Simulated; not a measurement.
# LiBeB: which structure is lowest, part 2 of 3

2 trial structures of LiBeB are relaxed, then compared.

DFT PBEsol, scalar-relativistic, plane waves, PAW. The steps go on from the part before.

**5. Candidate B: structure listed in a database for this formula (P3m1, No. 156)**

The structure is trigonal, space group P3m1 (No. 156). Conventional cell: a = 3.281 Å, b = 3.281 Å, c = 12.409 Å, α = 90.00°, β = 90.00°, γ = 120.00°. Li (site symmetry 3m) is surrounded by 4 Be at 2.25 to 2.50 Å and 3 Li at 2.56 Å. Around Li (site symmetry 3m) lie 6 B at 2.37 Å and 1 Li at 2.47 Å and 4 Be at 2.48 to 2.69 Å. Li (site symmetry 3m) has 6 B at 2.16 Å and 4 Li at 2.47 to 2.56 Å in its first shell of neighbours. Li (site symmetry 3m) is surrounded by 8 Be at 2.29 to 2.59 Å. Around Be (site symmetry 3m) lie 3 B at 1.91 Å and 3 Be at 1.99 Å. Be (site symmetry 3m) has 3 B at 1.90 Å and 3 Be at 1.98 Å in its first shell of neighbours. Around Be (site symmetry 3m) lie 3 B at 1.94 Å and 3 Be at 1.98 Å. Around Be (site symmetry 3m) lie 3 B at 1.94 Å and 3 Be at 1.99 Å. Only part of the 12 independent sites is listed.

```cif
data_structure
_symmetry_space_group_name_H-M 'P 1'
_symmetry_Int_Tables_number 1
_cell_length_a 3.2815
_cell_length_b 3.2815
_cell_length_c 12.4085
_cell_angle_alpha 90.000
_cell_angle_beta 90.000
_cell_angle_gamma 120.000
_cell_volume 115.71
loop_
_atom_site_label
_atom_site_type_symbol
_atom_site_fract_x
_atom_site_fract_y
_atom_site_fract_z
_atom_site_occupancy
Li1 Li 0.00000 0.00000 0.42961 1
Li2 Li 0.33333 0.66667 0.09227 1
Li3 Li 0.33333 0.66667 0.29111 1
Li4 Li 0.66667 0.33333 0.75396 1
Be1 Be 0.66667 0.33333 0.56166 1
Be2 Be 0.33333 0.66667 0.89233 1
Be3 Be 0.66667 0.33333 0.93877 1
Be4 Be 0.00000 0.00000 0.61113 1
B1 B 0.00000 0.00000 0.20753 1
B2 B 0.33333 0.66667 0.57808 1
B3 B 0.66667 0.33333 0.20678 1
B4 B 0.00000 0.00000 0.90625 1
```

**6. Quick check of gap, pressure and forces (candidate B)**

input.yaml

```yaml
crystal:
  lattice:
    - [3.2814741335, 0.0, 0.0]
    - [-1.6407370667, 2.8418399615, 0.0]
    - [0.0, 0.0, 12.40853]
  atoms:
    - { symbol: Li, position: [0.0, 0.0, 0.429609] }
    - { symbol: Li, position: [0.33333333, 0.66666667, 0.092268] }
    - { symbol: Li, position: [0.33333333, 0.66666667, 0.291109] }
    - { symbol: Li, position: [0.66666667, 0.33333333, 0.753962] }
    - { symbol: Be, position: [0.66666667, 0.33333333, 0.561662] }
    - { symbol: Be, position: [0.33333333, 0.66666667, 0.892334] }
    - { symbol: Be, position: [0.66666667, 0.33333333, 0.938771] }
    - { symbol: Be, position: [0.0, 0.0, 0.611135] }
    - { symbol: B, position: [0.0, 0.0, 0.207533] }
    - { symbol: B, position: [0.33333333, 0.66666667, 0.578085] }
    - { symbol: B, position: [0.66666667, 0.33333333, 0.206782] }
    - { symbol: B, position: [0.0, 0.0, 0.906253] }
basis:
  ecutwfc: 420
kpoints:
  mp_grid: { grid: [6, 6, 2] }
hamiltonian:
  xc: pbesol
scf:
  occupations: { method: gaussian, width: 0.1 }
  lower_state_search: "off"
output:
  forces: true
  stress: true
  eigenvalues: true
```

The run is started by

```
$ dft run input.yaml --threads 1 --pin off --max-ram 2560MiB --backend cpu --events-out ev --progress --plain --runs-dir out
```

Log, cut to the lines that bear on the results:

```text
Warning: RAYON_NUM_THREADS=1 ignored (pool sized by the plan → 1); use --threads N
[...]
Pseudopotentials: kind: paw
Pseudopotential: Li, paw, valence charge 3, recommended cutoff 420 eV (normal), Li.paw
Pseudopotential: Be, paw, valence charge 2, recommended cutoff 420 eV (normal), Be.paw
Pseudopotential: B, paw, valence charge 3, recommended cutoff 420 eV (normal), B.paw
Functional definition: PBEsol
[...]
Crystal: 12 atoms, lattice volume = 115.715 Å³
[...]
  atom   5  Be     0.00000000     0.00000000    -0.13352781
  atom   6  Be     0.00000000    -0.00000000    -0.09225902
  atom   7  Be    -0.00000000    -0.00000000     0.09844336
  atom   8  Be    -0.00000000     0.00000000     0.06629004
[...]
--- Stress (GPa, compression-positive) ---
       -2.313315      -0.000000       0.000000
       -0.000000      -2.313315      -0.000000
        0.000000       0.000000       0.722067
  P = ⅓ Tr σ = -1.3015 GPa (-13.015 kbar)
--- Band table (eV; the first three rows and the last of 14) ---
[... band rows left out ...]
[...]
```

Run time: 5 s. Hardware: 1 thread of Arm Neoverse V1, shared host; peak memory 0.32 GiB.

From the probe: pressure -1.3 GPa, largest force 0.13 eV/Å, gap on this mesh none (metal). By this gap the next run takes a mesh of 12×12×4.

(Continued in part 3 of 3.)
